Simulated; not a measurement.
# B2O3: relaxing cell and atoms and phonons, part 4 of 4

The task, for B2O3: 4 runs in a chain (relaxing cell and atoms and phonons).

DFT PBE, scalar-relativistic, plane waves, PAW.

## (5) Zone-centre phonons at 26 GPa

It takes the final geometry of an earlier run.

The input, input.yaml:

```yaml
crystal:
  lattice:
    - [3.7735543789, -2.1949400361, 0.0]
    - [3.7735543789, 2.1949400361, 0.0]
    - [0.0, 0.0, 4.0259921812]
  atoms:
    - { symbol: B, position: [1.0065190652, 0.6695204272, 0.5676397007] }
    - { symbol: B, position: [-0.0065190652, 0.3304795728, 0.0676397007] }
    - { symbol: B, position: [0.6695204272, 1.0065190652, 0.0676397007] }
    - { symbol: B, position: [0.3304795728, -0.0065190652, 0.5676397007] }
    - { symbol: O, position: [0.2836553993, 0.7163446007, 0.4810140495] }
    - { symbol: O, position: [0.7163446007, 0.2836553993, -0.0189859505] }
    - { symbol: O, position: [0.0553540115, 0.3338800422, 0.4281532745] }
    - { symbol: O, position: [0.9446459885, 0.6661199578, 0.9281532745] }
    - { symbol: O, position: [0.3338800422, 0.0553540115, 0.9281532745] }
    - { symbol: O, position: [0.6661199578, 0.9446459885, 0.4281532745] }
scf:
  occupations: { method: fixed }
output: {}
hamiltonian:
  xc: pbe
basis:
  ecutwfc: 600
kpoints:
  mp_grid: { grid: [6, 6, 6] }
phonons:
  method: dfpt
  dielectric: true
  eigenvectors: true
  rigid_motions: translations
  raman: true
```

Launch:

```bash
> dft run input.yaml --threads 4 --pin off --max-ram 10240MiB --backend cpu --events-out ev --progress --plain --runs-dir out
```

Log:

```text
Warning: RAYON_NUM_THREADS=4 ignored (pool sized by the plan → 4); use --threads N
Engine: dft, aarch64-unknown-linux-gnu
Pseudopotentials: kind: paw
Pseudopotential: B, paw, valence charge 3, recommended cutoff 420 eV (normal), B.paw
Pseudopotential: O, paw, valence charge 6, recommended cutoff 420 eV (normal), O.paw
Functional definition: PBE
  parameter kappa = 0.804
  parameter beta = 0.06672455060314922
  exchange = pbe_x(kappa = kappa, mu = beta*pi^2/3)
  correlation = pbe_c(beta = beta)
Crystal: 10 atoms, lattice volume = 66.692 Å³
Basis set: ecut = 600 eV, 2219 PW (Γ), exchange–correlation on 72×72×72 points (8 copies of the dense FFT grid, shifted against one another)
Bands: 34, of which v1, the nominal top of the filled ones, is band 24 counted from 1 (23 counted from 0)
Symmetry: 4 space group operations
k-points: 112 of 216 (irreducible under 1 space group operation, time reversal used)
Non-local potential: B, projectors of the file, l = 0: 2, l = 1: 2, l = 2: 1
Non-local potential: O, projectors of the file, l = 0: 2, l = 1: 2, l = 2: 1
PAW form: soft (Blöchl's): semilocal exchange-correlation on the pseudo side does not see the compensation charge
PAW one-centre angular grid: B, 110 points (default); XC on 64 Gauss nodes
PAW one-centre angular grid: O, 110 points (default); XC on 64 Gauss nodes
Initial density: superposition of atomic densities (neutral atoms: chi_scale 0, normalization atom), corrected by the library's trained network
Initial wavefunctions: pseudopotential atomic-orbital guess
Functional: x = pbe(κ = 0.804, μ = 0.2195149727645171), c = pbe(β = 0.06672455060314922)
SCF iter   1: F=—  HF=-4036.134331 eV  |F-HF|=—  |Δ(HF+E_count)|=         —  Δρ=6.31e-3  dr2=1.57e-2  ethr=1.77e-3  ⟨swp⟩=5.2  Hψ=15024  notcnv=0  defer=840
preconditioner: auto → Resta (q_TF=auto, 2.583 Å⁻¹)  ε∞=3.4  [insulator: Δε(μ)=8.886 eV  Ē_g=20.322 eV  n_scr=20 (ndim 8)  ℏωp=31.5 eV  f_vac=0.000  ε∞_Penn≈3.4]
SCF iter   2: F=—  HF=-4036.133211 eV  |F-HF|=—  |Δ(HF+E_count)|=   1.12e-3  Δρ=2.30e-3  dr2=1.19e-3  ethr=3.28e-5  ⟨swp⟩=2.1  Hψ=7270  notcnv=0  defer=896
SCF iter   3: F=—  HF=-4036.133743 eV  |F-HF|=—  |Δ(HF+E_count)|=   5.32e-4  Δρ=9.94e-4  dr2=2.71e-4  ethr=2.48e-6  ⟨swp⟩=2.9  Hψ=5844  notcnv=0  defer=896
SCF iter   4: F=—  HF=-4036.133934 eV  |F-HF|=—  |Δ(HF+E_count)|=   1.91e-4  Δρ=1.70e-4  dr2=1.26e-5  ethr=5.64e-7  ⟨swp⟩=3.0  Hψ=6127  notcnv=0  defer=895
SCF iter   5: F=—  HF=-4036.133940 eV  |F-HF|=—  |Δ(HF+E_count)|=   6.04e-6  Δρ=6.43e-5  dr2=1.98e-6  ethr=2.62e-8  ⟨swp⟩=2.0  Hψ=5393  notcnv=0  defer=561
SCF iter   6: F=—  HF=-4036.133941 eV  |F-HF|=—  |Δ(HF+E_count)|=   1.75e-6  Δρ=1.17e-5  dr2=8.85e-8  ethr=4.12e-9  ⟨swp⟩=2.0  Hψ=5337  notcnv=0  defer=481
SCF iter   7: F=—  HF=-4036.133941 eV  |F-HF|=—  |Δ(HF+E_count)|=   1.04e-7  Δρ=1.77e-6  dr2=2.24e-9  ethr=1.84e-10  ⟨swp⟩=2.0  Hψ=6024  notcnv=0  defer=481
SCF iter   8: F=-4036.133941 eV  HF=-4036.133941 eV  |F-HF|=4.23e-11  |Δ(HF+E_count)|=   1.96e-9  Δρ=2.93e-7  dr2=4.67e-11  ethr=1.00e-12  ⟨swp⟩=13.7  Hψ=26857  notcnv=0
SCF 1 converged in 8 iterations: F = -4036.133941 eV  dr2 = 4.67e-11
NSCF: frozen V_eff on 2 k-points
DFPT response loops at Γ: preconditioner auto → none (the input reference at scf.mixing.eps_inf says where Resta's filter doesn't serve); β = 0.50; Broyden in place of MSR1
── the response to a field inside a basis, on 6×6×6 k-points: an SCF that follows is theirs, and a resumed run solves both again ──
Bands: 25, of which v1, the nominal top of the filled ones, is band 24 counted from 1 (23 counted from 0)
k-points: 36 of 216 (time reversal used)
[... 2 lines left out ...]
Eigensolver: Dense (36 Hₖ)
[... 7 lines left out ...]
SCF 1 converged in 6 iterations: F = -4036.104939 eV  dr2 = 1.82e-11
DFPT response loops at Γ: mixed as the last ones told, above
DFPT response loops at Γ: mixed as the last ones told, above
DFPT response loops at Γ: mixed as the last ones told, above
SCF converged after 8 iterations
Free energy (F): -4036.133941 eV
Harris-Foulkes:  -4036.133941 eV  (|F-HF|=4.23e-11)
Internal energy: -4036.133941 eV  (E = F + TS)
E sigma→0 (E₀):  -4036.133941 eV
Fermi energy:    7.483132 eV
--- Per-component energies (eV) ---
  E_band       = -42.775588
  E_kinetic    = 1280.644879
  E_local      = -2162.508774  (includes V_loc(G=0)·N_el)
  E_nonlocal   = 336.943862
  E_hartree    = 729.532680
  E_xc         = -574.492217
  E_vxc        = -722.317598  (∫ρ·V_xc dr)
  E_paw        = -1271.081287  (= ΣΔE_a)
  E_vpaw       = -234.607048  (= ΣTr[D̂ρ^β])
  E_aug_tail   = 0.003849  (compensation charges beyond the density's cutoff)
  E_ewald      = -2375.176935
  E_smearing   = -0.000000  (= −TS)
  E_closure    = -0.000000  (closes the sum)
  Σ components = -4036.133941   (vs F -4036.133941, Δ=0.00e0)
--- Band table (eV; the first three rows and the last of 112) ---
[... 4 lines left out ...]
--- Phonons (Γ-DFPT): 9 representative perturbations + reference, on 112 of 216 k-points (Σ response iterations 32) ---
  k mesh reduced under 1 symmetry operation, with k and −k counted as one. Each operation leaves every solved perturbation unchanged. A smaller set is not considered because the run solves the response to a homogeneous field
  ASR residual: 1.938e-4 → 0.000e0 eV/Å²; symmetrization residual: 2.159e-6 eV/Å²
  ASR residual per site (eV/Å²): 3.18e-5 3.18e-5 3.18e-5 3.18e-5 1.94e-4 1.94e-4 4.91e-5 4.91e-5 4.91e-5 4.91e-5
  Γ frequencies (cm⁻¹): 0.00 0.00 0.00 332.34 365.47 378.10 390.84 513.59 543.50 582.51 609.10 622.64 682.09 735.40 772.64 865.48 872.81 888.41 924.91 929.43 941.04 941.18 968.07 1017.65 1043.63 1085.72 1187.93 1240.54 1279.41 1285.22
  ε∞ (high-frequency dielectric tensor):
        3.168754     0.000000     0.000000
        0.000000     3.053183     0.000000
        0.000000     0.000000     3.111595
  ε⁰ (static dielectric tensor: ions relaxed, cell fixed):
        5.875933     0.000000     0.000000
        0.000000     5.808150    -0.000000
        0.000000    -0.000000     6.230549
  ε⁰ − ε∞ (ionic part):
        2.707180     0.000000     0.000000
        0.000000     2.754967    -0.000000
        0.000000    -0.000000     3.118954
  softest optical mode at Γ: 332.34 cm⁻¹; the repairs (sum rule, projections) moved no ω² at Γ by more than (2.25 cm⁻¹)²
  Born effective charges Z* (e; rows j = field, columns β = displacement):
    site 0:
         2.71347   -0.26886   -0.15745
         0.13419    2.35722    0.06577
         0.07462    0.00598    2.46008
    site 1:
         2.71347   -0.26886    0.15745
         0.13419    2.35722   -0.06577
        -0.07462   -0.00598    2.46008
    site 2:
         2.71347    0.26886   -0.15745
        -0.13419    2.35722   -0.06577
         0.07462   -0.00598    2.46008
    site 3:
         2.71347    0.26886    0.15745
        -0.13419    2.35722    0.06577
        -0.07462    0.00598    2.46008
    site 4:
        -2.68370   -0.00000    0.00000
         0.00000   -1.15030   -0.07600
        -0.00000   -0.03365   -1.09795
    site 5:
        -2.68370   -0.00000    0.00000
         0.00000   -1.15030    0.07600
        -0.00000    0.03365   -1.09795
    site 6:
        -1.37163   -0.42937   -0.36916
        -0.49045   -1.78207    0.12412
        -0.23445    0.18300   -1.91110
    site 7:
        -1.37163   -0.42937    0.36916
        -0.49045   -1.78207   -0.12412
         0.23445   -0.18300   -1.91110
    site 8:
        -1.37163    0.42937   -0.36916
         0.49045   -1.78207   -0.12412
        -0.23445   -0.18300   -1.91110
    site 9:
        -1.37163    0.42937    0.36916
         0.49045   -1.78207    0.12412
         0.23445    0.18300   -1.91110
  Z* charge neutrality: 2.119e-5 e pre-enforcement
  k-mesh period / interband length: 24.2 Å / 1.06 Å = 22.78 at k = (0.0000, 0.0000, 0.0000), direct gap 9.045 eV — 14 or more, which is no proof of convergence
  Raman tensors (in the event stream and the table raman_tensors.tsv): an entry may err by 2.1e-3 Å², one of the second-order susceptibility by 2.4e-3 pm/V (basis, points and sum rule); their sum over the sites missed zero by 1.604e-4 Å² ahead of its enforcement
  optical modes at Γ without the LO–TO term, one row a degenerate level:
      ω (cm⁻¹)  modes    IR ((D/Å)²/amu)  static Raman (Å⁴/amu)  depolarisation
        332.34      1             0.4421                 1.1513           0.230
        365.47      1             0.2824                 0.0668           0.750
        378.10      1             0.0000                 0.2127           0.750
        390.84      1             0.0012                13.3457           0.001
        513.59      1             0.3753                 0.2165           0.750
        543.50      1             3.0709                 0.4865           0.710
        582.51      1             0.0000                 0.4201           0.750
        609.10      1             0.4836                 0.0468           0.750
        622.64      1             3.5171                 0.2706           0.750
        682.09      1             0.0000                 0.0805           0.750
        735.40      1             7.4332                 0.0580           0.750
        772.64      1             2.4161                 1.9370           0.324
        865.48      1             0.0000                 0.4574           0.750
        872.81      1             7.3029                 0.8690           0.544
        888.41      1             1.6540                 0.0684           0.750
        924.91      1             8.1771                 0.9469           0.750
        929.43      1             0.0000                 0.2766           0.750
        941.04      1            61.7629                 0.1861           0.750
        941.18      1            58.8628                 1.5981           0.333
        968.07      1             0.0677                 0.0719           0.750
       1017.65      1             0.0000                 1.5188           0.750
       1043.63      1            31.5742                 0.4378           0.750
       1085.72      1             0.0043                 0.1051           0.750
       1187.93      1             5.2430                 0.0004           0.750
       1240.54      1             4.6734                 2.2676           0.260
       1279.41      1             0.0000                 0.0495           0.750
       1285.22      1            47.8355                 0.2938           0.750
  optical modes at Γ + LO–TO along q̂ = [1.0000, 0.0000, 0.0000]:
      ω (cm⁻¹)  modes    IR ((D/Å)²/amu)  static Raman (Å⁴/amu)  depolarisation
        332.34      1             0.4421                 1.1513           0.230
        365.47      1             0.2824                 0.0668           0.750
        378.10      1             0.0000                 0.2127           0.750
        390.84      1             0.0012                13.3457           0.001
        513.59      1             0.3753                 0.2165           0.750
        543.50      1             3.0709                 0.4865           0.710
        582.51      1             0.0000                 0.4201           0.750
        610.71      1             0.0783                 0.0271           0.750
        622.64      1             3.5171                 0.2706           0.750
        682.09      1             0.0000                 0.0805           0.750
        756.29      1             1.2335                 0.2629           0.750
        772.64      1             2.4161                 1.9370           0.324
        865.48      1             0.0000                 0.4574           0.750
        872.81      1             7.3029                 0.8690           0.544
        890.97      1             0.1186                 0.0035           0.750
        929.43      1             0.0000                 0.2766           0.750
        940.77      1             0.9418                 0.8030           0.750
        941.04      1            61.7629                 0.1861           0.750
        941.18      1            58.8628                 1.5981           0.333
        968.07      1             0.0677                 0.0719           0.750
       1017.65      1             0.0000                 1.5188           0.750
       1085.72      1             0.0043                 0.1051           0.750
       1121.97      1             6.6354                 1.2126           0.750
       1187.93      1             5.2430                 0.0004           0.750
       1240.54      1             4.6734                 2.2676           0.260
       1279.41      1             0.0000                 0.0495           0.750
       1547.72      1            88.1498                 1.7201           0.750
  optical modes at Γ + LO–TO along q̂ = [0.0000, 1.0000, 0.0000]:
      ω (cm⁻¹)  modes    IR ((D/Å)²/amu)  static Raman (Å⁴/amu)  depolarisation
        332.34      1             0.4421                 1.1513           0.230
        367.41      1             0.0650                 0.0617           0.750
        378.10      1             0.0000                 0.2127           0.750
        390.84      1             0.0012                13.3457           0.001
        515.20      1             0.0665                 0.2277           0.750
        543.50      1             3.0709                 0.4865           0.710
        582.51      1             0.0000                 0.4201           0.750
        609.10      1             0.4836                 0.0468           0.750
        635.06      1             0.6198                 0.2674           0.750
        682.09      1             0.0000                 0.0805           0.750
        735.40      1             7.4332                 0.0580           0.750
        772.64      1             2.4161                 1.9370           0.324
        865.48      1             0.0000                 0.4574           0.750
        872.81      1             7.3029                 0.8690           0.544
        888.41      1             1.6540                 0.0684           0.750
        924.91      1             8.1771                 0.9469           0.750
        929.43      1             0.0000                 0.2766           0.750
        941.18      1            58.8628                 1.5981           0.333
        968.04      1             0.0005                 0.0819           0.750
       1017.65      1             0.0000                 1.5188           0.750
       1043.63      1            31.5742                 0.4378           0.750
       1085.70      1             0.0041                 0.0957           0.750
       1145.97      1            10.2433                 0.3946           0.750
       1240.54      1             4.6734                 2.2676           0.260
       1279.41      1             0.0000                 0.0495           0.750
       1285.22      1            47.8355                 0.2938           0.750
       1308.13      1            60.2534                 1.3035           0.750
  optical modes at Γ + LO–TO along q̂ = [0.0000, 0.0000, 1.0000]:
      ω (cm⁻¹)  modes    IR ((D/Å)²/amu)  static Raman (Å⁴/amu)  depolarisation
        335.49      1             0.0949                 1.0763           0.233
        365.47      1             0.2824                 0.0668           0.750
        378.10      1             0.0000                 0.2127           0.750
        390.85      1             0.0003                13.3550           0.001
        513.59      1             0.3753                 0.2165           0.750
        555.89      1             0.5633                 0.4917           0.695
        582.51      1             0.0000                 0.4201           0.750
        609.10      1             0.4836                 0.0468           0.750
        622.64      1             3.5171                 0.2706           0.750
        682.09      1             0.0000                 0.0805           0.750
        735.40      1             7.4332                 0.0580           0.750
        777.14      1             0.1864                 1.9219           0.273
        865.48      1             0.0000                 0.4574           0.750
        879.66      1             0.1708                 1.0293           0.335
        888.41      1             1.6540                 0.0684           0.750
        924.91      1             8.1771                 0.9469           0.750
        929.43      1             0.0000                 0.2766           0.750
        941.04      1            61.7629                 0.1861           0.750
        968.07      1             0.0677                 0.0719           0.750
       1017.65      1             0.0000                 1.5188           0.750
       1043.63      1            31.5742                 0.4378           0.750
       1085.72      1             0.0043                 0.1051           0.750
       1184.18      1            19.1157                 1.9974           0.306
       1187.93      1             5.2430                 0.0004           0.750
       1279.41      1             0.0000                 0.0495           0.750
       1285.22      1            47.8355                 0.2938           0.750
       1332.96      1            56.6381                 7.4104           0.653
```

Run time: 7.8 min. Hardware: 4 threads of Arm Neoverse V1, shared host; peak memory 2 GiB.

Optical levels at the zone centre, without the three acoustic modes and without the macroscopic field of LO modes (i: imaginary):

```csv
cm⁻¹,modes,IR intensity ((D/Å)²/amu),Raman activity (Å⁴/amu)
332,1,0.44,1.2
365,1,0.28,0.1
378,1,0.00,0.2
391,1,0.00,13.3
514,1,0.38,0.2
544,1,3.07,0.5
583,1,0.00,0.4
609,1,0.48,0.0
623,1,3.52,0.3
682,1,0.00,0.1
735,1,7.43,0.1
773,1,2.42,1.9
865,1,0.00,0.5
873,1,7.30,0.9
888,1,1.65,0.1
925,1,8.18,0.9
929,1,0.00,0.3
941,1,61.76,0.2
941,1,58.86,1.6
968,1,0.07,0.1
1018,1,0.00,1.5
1044,1,31.57,0.4
1086,1,0.00,0.1
1188,1,5.24,0.0
1241,1,4.67,2.3
1279,1,0.00,0.0
1285,1,47.84,0.3
```

Displacements in the lowest optical mode (332 cm⁻¹), eigenvector over the root of the mass, scaled so that the longest move is 1.

```csv
atom,x,y,z
B1,-0.04,0.42,0.10
B2,0.04,-0.42,0.10
B3,-0.04,-0.42,0.10
B4,0.04,0.42,0.10
O5,0.00,0.91,-0.43
O6,0.00,-0.91,-0.43
O7,0.02,0.41,0.15
O8,-0.02,-0.41,0.15
O9,0.02,-0.41,0.15
O10,-0.02,0.41,0.15
```

Displacements in the highest mode (1285 cm⁻¹), eigenvector over the root of the mass, scaled so that the longest move is 1.

```csv
atom,x,y,z
B1,0.55,-0.46,-0.29
B2,0.55,-0.46,0.29
B3,0.55,0.46,-0.29
B4,0.55,0.46,0.29
O5,-1.00,0.00,0.00
O6,-1.00,0.00,0.00
O7,0.13,0.10,0.02
O8,0.13,0.10,-0.02
O9,0.13,-0.10,0.02
O10,0.13,-0.10,-0.02
```

Diagonal Born charges in e, distinct sites:

```csv
atom,Z*xx,Z*yy,Z*zz,mean
B1,2.71,2.36,2.46,2.51
O5,-2.68,-1.15,-1.10,-1.64
O7,-1.37,-1.78,-1.91,-1.69
```

Each polar mode adds Δε = (4.92064×10⁷/V)·S/ν² along z (S its oscillator strength in e²/amu, ν in cm⁻¹, V = 66.69 Å³):

```csv
ν (cm⁻¹),S_zz,Δε
332.3,0.0192,0.13
543.5,0.1331,0.33
772.6,0.1047,0.13
872.8,0.3165,0.31
941.2,2.5514,2.13
1240.5,0.2026,0.10
```

The sum is 3.12; with ε∞,zz = 3.11 that makes 6.23, and the run's static tensor has 6.23.

For a wave vector along z the longitudinal modes lie at 335, 556, 777, 880, 1184, 1333 cm⁻¹. The Lyddane–Sachs–Teller product Π(ν_LO/ν_TO)² = 2.00 matches ε0/ε∞ = 2.00.

Static, clamped-ion nonlinear coefficients d = χ⁽²⁾/2 (pm/V; columns xx yy zz yz xz xy):

```
x    0.0  0.0  0.0  0.0 -1.0  0.0
y    0.0  0.0  0.0 -0.6  0.0  0.0
z   -1.0 -0.6  1.0  0.0  0.0  0.0
```

## (6) Summary of results

What follows sums up all 4 parts.

| step | volume (Å³/atom) | pressure (GPa) | energy (eV) | gap on the mesh (eV) | time |
| --- | --- | --- | --- | --- | --- |
| 2 | 6.31 | 40.0 | -4035.397 | 8.59 | 51 s |

| quantity | value |
| --- | --- |
| optical modes at Γ (without the LO field) (step 3) | 271 to 1221 cm⁻¹ |
| ε∞, principal values (step 3) | 2.94, 2.99, 3.09 |
| ε0 with the ions free (step 3) | 6.4, 6.5, 6.5 |
| mean Born charges (step 3) | B +2.61, O -1.74 to -1.73 e |
| LO modes for q along y (step 3) | 286, 433, 588, 1021, 1049, 1190 cm⁻¹ |
| largest nonlinear optical d = χ⁽²⁾/2 | 1.1 pm/V |
| optical modes at Γ (without the LO field) (step 4) | 316 to 1251 cm⁻¹ |
| ε∞, principal values (step 4) | 2.99, 3.04, 3.12 |
| ε0 with the ions free (step 4) | 6.1, 6.1, 6.3 |
| mean Born charges (step 4) | B +2.56, O -1.71 to -1.68 e |
| LO modes for q along z (step 4) | 317, 335, 535, 731, 812, 1138, 1286 cm⁻¹ |
| largest nonlinear optical d = χ⁽²⁾/2 | 1.1 pm/V |
| optical modes at Γ (without the LO field) (step 5) | 332 to 1285 cm⁻¹ |
| ε∞, principal values (step 5) | 3.05, 3.11, 3.17 |
| ε0 with the ions free (step 5) | 5.8, 5.9, 6.2 |
| mean Born charges (step 5) | B +2.51, O -1.69 to -1.64 e |
| LO modes for q along z (step 5) | 335, 556, 777, 880, 1184, 1333 cm⁻¹ |
| largest nonlinear optical d = χ⁽²⁾/2 | 1.0 pm/V |

In words: No zone-centre mode (step 3) is imaginary. That tests stability at Γ alone. All optical modes at Γ (step 4) are real. All optical modes at Γ (step 5) are real. 

The gaps are Kohn-Sham values of a semilocal functional, not quasiparticle or optical gaps. Such gaps usually fall short of the measured ones.
